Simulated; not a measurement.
# C2H8GeO3: a spread of methods and bases, part 2 of 2

Gaussian basis; the settings change from run to run.

## 8. HF/6-31G*

This run has coordinates scaled by 1.12, the search for lower states set to light.

Input file in.yaml:

```yaml
crystal:
  periodic: [false, false, false]
  atoms:
    - {symbol: C, position_ang: [1.009433, -1.270607, 1.538614]}
    - {symbol: C, position_ang: [0.758548, -1.106403, -0.141325]}
    - {symbol: Ge, position_ang: [-0.475317, 0.597642, -0.639896]}
    - {symbol: O, position_ang: [-2.337780, 0.350849, 0.009664]}
    - {symbol: O, position_ang: [0.213836, 2.263470, 0.200047]}
    - {symbol: O, position_ang: [-0.553040, 0.910306, -2.600497]}
    - {symbol: H, position_ang: [1.719404, -2.237189, 1.781628]}
    - {symbol: H, position_ang: [-0.048106, -1.428972, 2.132669]}
    - {symbol: H, position_ang: [1.553849, -0.280403, 2.006571]}
    - {symbol: H, position_ang: [0.209320, -2.094644, -0.610973]}
    - {symbol: H, position_ang: [1.816450, -0.968108, -0.741751]}
    - {symbol: H, position_ang: [-2.667204, 1.206071, 0.573210]}
    - {symbol: H, position_ang: [0.356861, 3.035795, -0.535007]}
    - {symbol: H, position_ang: [-1.570591, 0.989487, -2.940699]}
basis:
  gaussian: {orbitals: "6-31G*"}
hamiltonian: {xc: {name: HF}}
scf: {lower_state_search: light}
output: {forces: true}
```

The run is started by

```console
$ dft run in.yaml --threads 4 --pin off --events-out ev --progress --plain --max-ram 11315MiB
```

Output:

```text
Functional definition: HF
  name "HF"
  cite "Fock, Z. Phys. 61, 126 (1930) doi:10.1007/BF01340294"
  parent pbe
  exchange = exact_x
  correlation = 0
1229 factors; integrals over basis functions are off by at most 7.3e-4 eV
mean field evaluation 1: about -64754.8318 eV, gradient 5.7e1 eV
mean field evaluation 2: about -64754.8606 eV, gradient 5.7e1 eV
mean field evaluation 4: about -64761.6736 eV, gradient 4.1e0 eV
mean field evaluation 8: about -64761.7593 eV, gradient 4.7e-1 eV
mean field -64761.76062172 eV, -2379.9508057503 hartree, gradient 2.4e-5 eV, S^2 0.000000; 0 other end points of the search recorded, 0 dependent functions left out
the calculation of the forces begins
reference -64761.76062172 eV, -2379.9508057503 hartree; 38, 38 occupied and 88, 88 virtual orbitals, 1229 factors
Total energy: -64761.76062172 eV, -2379.9508057503 hartree
Atom 0 at     1.009433    -1.270607     1.538614 Å, force    -0.011510     0.083328     0.548266 eV/Å
Atom 1 at     0.758548    -1.106403    -0.141325 Å, force     0.614648    -0.909116    -0.286125 eV/Å
Atom 2 at    -0.475317     0.597642    -0.639896 Å, force    -1.012208     1.411535    -0.204865 eV/Å
Atom 3 at    -2.337780     0.350849     0.009664 Å, force     2.090623     4.178343     1.111407 eV/Å
Atom 4 at     0.213836     2.263470     0.200047 Å, force    -0.757928     0.186198    -4.761505 eV/Å
Atom 5 at    -0.553040     0.910306    -2.600497 Å, force    -4.213739    -0.197219     2.289204 eV/Å
Atom 6 at     1.719404    -2.237189     1.781628 Å, force    -2.112973     2.853676    -0.922430 eV/Å
Atom 7 at    -0.048106    -1.428972     2.132669 Å, force     3.111526     0.477941    -1.933900 eV/Å
Atom 8 at     1.553849    -0.280403     2.006571 Å, force    -1.639610    -2.927952    -1.564366 eV/Å
Atom 9 at     0.209320    -2.094644    -0.610973 Å, force     1.560504     2.992341     1.499306 eV/Å
Atom 10 at     1.816450    -0.968108    -0.741751 Å, force    -3.159351    -0.319467     1.880845 eV/Å
Atom 11 at    -2.667204     1.206071     0.573210 Å, force     1.766325    -3.737244    -2.590234 eV/Å
Atom 12 at     0.356861     3.035795    -0.535007 Å, force    -0.738333    -3.680551     3.109110 eV/Å
Atom 13 at    -1.570591     0.989487    -2.940699 Å, force     4.502024    -0.411814     1.825287 eV/Å
Dipole moment:     0.047112    -0.042362     0.043231 e Å
```

Run time: 1.4 s. Hardware: 4 threads of Arm Neoverse V2, shared host.

Largest force 4.878 eV/Å, dipole 0.37 D.

## 9. r2SCAN/6-31G*

Options: rVV10 dispersion, the search for lower states set to full.

Input file in.yaml:

```yaml
crystal:
  periodic: [false, false, false]
  atoms:
    - {symbol: C, position_ang: [0.901279, -1.134470, 1.373763]}
    - {symbol: C, position_ang: [0.677275, -0.987860, -0.126183]}
    - {symbol: Ge, position_ang: [-0.424390, 0.533609, -0.571335]}
    - {symbol: O, position_ang: [-2.087304, 0.313258, 0.008629]}
    - {symbol: O, position_ang: [0.190925, 2.020955, 0.178613]}
    - {symbol: O, position_ang: [-0.493786, 0.812773, -2.321873]}
    - {symbol: H, position_ang: [1.535182, -1.997491, 1.590740]}
    - {symbol: H, position_ang: [-0.042951, -1.275868, 1.904169]}
    - {symbol: H, position_ang: [1.387366, -0.250360, 1.791581]}
    - {symbol: H, position_ang: [0.186893, -1.870218, -0.545511]}
    - {symbol: H, position_ang: [1.621831, -0.864382, -0.662278]}
    - {symbol: H, position_ang: [-2.381432, 1.076849, 0.511795]}
    - {symbol: H, position_ang: [0.318626, 2.710532, -0.477685]}
    - {symbol: H, position_ang: [-1.402313, 0.883471, -2.625624]}
basis:
  gaussian: {orbitals: "6-31G*"}
hamiltonian: {xc: {name: r2SCAN}, dispersion: rvv10}
scf: {lower_state_search: full}
output: {forces: true}
```

The command is unchanged.

Output:

```text
Functional definition: r2SCAN+rVV10
  name "r2SCAN+rVV10"
  cite "Furness, Kaplan, Ning, Perdew & Sun, J. Phys. Chem. Lett. 11, 8208 (2020) doi:10.1021/acs.jpclett.0c02405"
  cite "Furness, Kaplan, Ning, Perdew & Sun, J. Phys. Chem. Lett. 11, 9248 (2020) doi:10.1021/acs.jpclett.0c03077"
  cite "Vydrov & Van Voorhis, J. Chem. Phys. 133, 244103 (2010) doi:10.1063/1.3521275"
  cite "Sabatini, Gorni & de Gironcoli, Phys. Rev. B 87, 041108(R) (2013) doi:10.1103/PhysRevB.87.041108"
  cite "Ning et al., Phys. Rev. B 106, 075422 (2022) doi:10.1103/PhysRevB.106.075422"
  parent "r2scan"
  parameter k0 = 0.174
  parameter k1 = 0.065
  parameter a1 = 4.9479
  exchange = r2scan_x(k0 = k0, k1 = k1, a1 = a1)
  correlation = r2scan_c + rvv10(11.95, 0.0093)
1462 factors; their error is unknown
mean field evaluation 1: about -64833.4860 eV, gradient 9.6e1 eV
mean field evaluation 2: about -64806.8158 eV, gradient 1.5e2 eV
mean field evaluation 4: about -64849.9876 eV, gradient 6.3e0 eV
mean field evaluation 8: about -64850.0926 eV, gradient 1.9e-1 eV
mean field evaluation 16: about -64850.0241 eV, gradient 2.5e-3 eV
mean field -64850.02411214 eV, -2383.1944291960 hartree, gradient 2.7e-5 eV, S^2 0.000000; 0 other end points of the search recorded, 0 dependent functions left out
the calculation of the forces begins
reference -64850.02412432 eV, -2383.1944296438 hartree; 38, 38 occupied and 88, 88 virtual orbitals, 1462 factors
Total energy: -64850.02412432 eV, -2383.1944296438 hartree
Atom 0 at     0.901279    -1.134470     1.373763 Å, force    -0.011501     0.030316     0.069257 eV/Å
Atom 1 at     0.677275    -0.987860    -0.126183 Å, force    -0.057350     0.066454    -0.099221 eV/Å
Atom 2 at    -0.424390     0.533609    -0.571335 Å, force     0.077389    -0.084095     0.063850 eV/Å
Atom 3 at    -2.087304     0.313258     0.008629 Å, force    -0.203401    -0.526471    -0.180082 eV/Å
Atom 4 at     0.190925     2.020955     0.178613 Å, force     0.055914    -0.084286     0.579277 eV/Å
Atom 5 at    -0.493786     0.812773    -2.321873 Å, force     0.546923     0.028498    -0.223679 eV/Å
Atom 6 at     1.535182    -1.997491     1.590740 Å, force     0.099058    -0.136546     0.028560 eV/Å
Atom 7 at    -0.042951    -1.275868     1.904169 Å, force    -0.147794    -0.015305     0.059142 eV/Å
Atom 8 at     1.387366    -0.250360     1.791581 Å, force     0.066392     0.137509     0.041530 eV/Å
Atom 9 at     0.186893    -1.870218    -0.545511 Å, force    -0.086901    -0.122694    -0.054334 eV/Å
Atom 10 at     1.621831    -0.864382    -0.662278 Å, force     0.134359     0.031707    -0.080672 eV/Å
Atom 11 at    -2.381432     1.076849     0.511795 Å, force    -0.023927     0.421589     0.234898 eV/Å
Atom 12 at     0.318626     2.710532    -0.477685 Å, force     0.032274     0.252076    -0.408529 eV/Å
Atom 13 at    -1.402313     0.883471    -2.625624 Å, force    -0.481434     0.001248    -0.029998 eV/Å
Dipole moment:    -0.061578     0.103421    -0.019744 e Å
```

Wall time 6.5 s (4 threads of Arm Neoverse V2, shared host).

Largest force 0.592 eV/Å, dipole 0.59 D.

## 10. PBE/def2-mTZVPP

This run has unrestricted orbitals, density fitting with def2-universal-jkfit, a point charge of 1.00 e beside it, D3(BJ) with three-body dispersion, high accuracy, the search for lower states set to off.

in.yaml: that of step 9 with these lines changed.

```diff
@@ -18,5 +18,6 @@
 basis:
-  gaussian: {orbitals: "6-31G*"}
-hamiltonian: {xc: {name: r2SCAN}, dispersion: rvv10}
-scf: {lower_state_search: full}
-output: {forces: true}
+  gaussian: {orbitals: def2-mTZVPP, fitting: {mean_field: def2-universal-jkfit}, point_charges: [{charge: 1.00, position_ang: [6.260, -0.669, 0.826]}]}
+magnetization: {spin_polarized: true, initial_magnetization: 0}
+hamiltonian: {xc: {name: PBE}, dispersion: d3bjatm}
+accuracy: high
+scf: {lower_state_search: off}
```

Same command.

Output:

```text
Functional definition: PBE
  name "PBE"
  cite "Perdew, Burke & Ernzerhof, Phys. Rev. Lett. 77, 3865 (1996) doi:10.1103/PhysRevLett.77.3865"
  parent pbe
  parameter kappa = 0.804
  parameter beta = 0.06672455060314922
  exchange = pbe_x(kappa = kappa, mu = beta*pi^2/3)
  correlation = pbe_c(beta = beta)
these checks for a lower state are left out or cut short: stability, starts, cluster_reference, orbital_swaps, neighbouring_geometries, increment
791 factors; integrals over basis functions are off by at most 8.8e-1 eV
mean field evaluation 1: about -64826.5524 eV, gradient 8.5e1 eV
mean field evaluation 2: about -64761.0886 eV, gradient 1.5e2 eV
mean field evaluation 4: about -64850.8236 eV, gradient 1.2e1 eV
mean field evaluation 8: about -64851.5232 eV, gradient 3.0e-1 eV
mean field evaluation 16: about -64851.5236 eV, gradient 3.8e-5 eV
mean field -64851.52355643 eV, -2383.2495327574 hartree, gradient 8.0e-8 eV, S^2 0.000000; 0 other end points of the search recorded, 0 dependent functions left out
reference -64851.52355994 eV, -2383.2495328864 hartree; 38, 38 occupied and 148, 148 virtual orbitals, 791 factors
Total energy: -64851.80638873 eV, -2383.2599266526 hartree
Checks for a lower state left out: stability, starts, cluster_reference, orbital_swaps, neighbouring_geometries, increment
```

Run time: 4.3 s. Hardware: 4 threads of Arm Neoverse V2, shared host.

⟨S²⟩ 0.000.

## 11. All runs side by side

| level | charge | multiplicity | geometry | functions | energy (eV) | time |
| --- | --- | --- | --- | --- | --- | --- |
| HF/def2-mTZVP | 0 | 1 | relaxed, point charge | 170 | -64778.064 | 1.1 s |
| wB97M-V/aug-cc-pVDZ | 0 | 1 | relaxed | 223 | -64860.662 | 17 s |
| BCCD(T)/STO-3G | 0 | 1 | shaken | 51 | -64013.124 | 0.8 s |
| wPBEh/cc-pVDZ | -1 | 2 | relaxed, point charge | 137 | -64849.176 | 7.5 s |
| RPBE/6-31G | 0 | 1 | scaled | 90 | -64848.858 | 4.4 s |
| PBE0-DH/def2-TZVPD | 0 | 1 | relaxed | 320 | -64851.325 | 46 s |
| HF/6-31G* | 0 | 1 | scaled | 126 | -64761.761 | 1.4 s |
| r2SCAN/6-31G* | 0 | 1 | relaxed | 126 | -64850.024 | 6.5 s |
| PBE/def2-mTZVPP | 0 | 1 | relaxed, point charge | 186 | -64851.806 | 4.3 s |

## 12. Summary of results

The summary covers parts 1 to 2.

| quantity | value |
| --- | --- |
| runs | 9 |
| quickest | BCCD(T)/STO-3G, 0.8 s |
| slowest | PBE0-DH/def2-TZVPD, 46 s |
| spread of total energies, same state and geometry | 10.6 eV |
| dipole, same state and geometry | 0.15 to 0.59 D |

PBE0-DH/def2-TZVPD took 57 times as long as BCCD(T)/STO-3G. The jobs differ in tasks and options as well as level. At the PBE0-D4/def2-TZVP geometry and in the same state, the sound runs without point charges leave forces up to 0.69 eV/Å (wB97M-V/aug-cc-pVDZ), against 4.9 eV/Å where the atoms were moved.
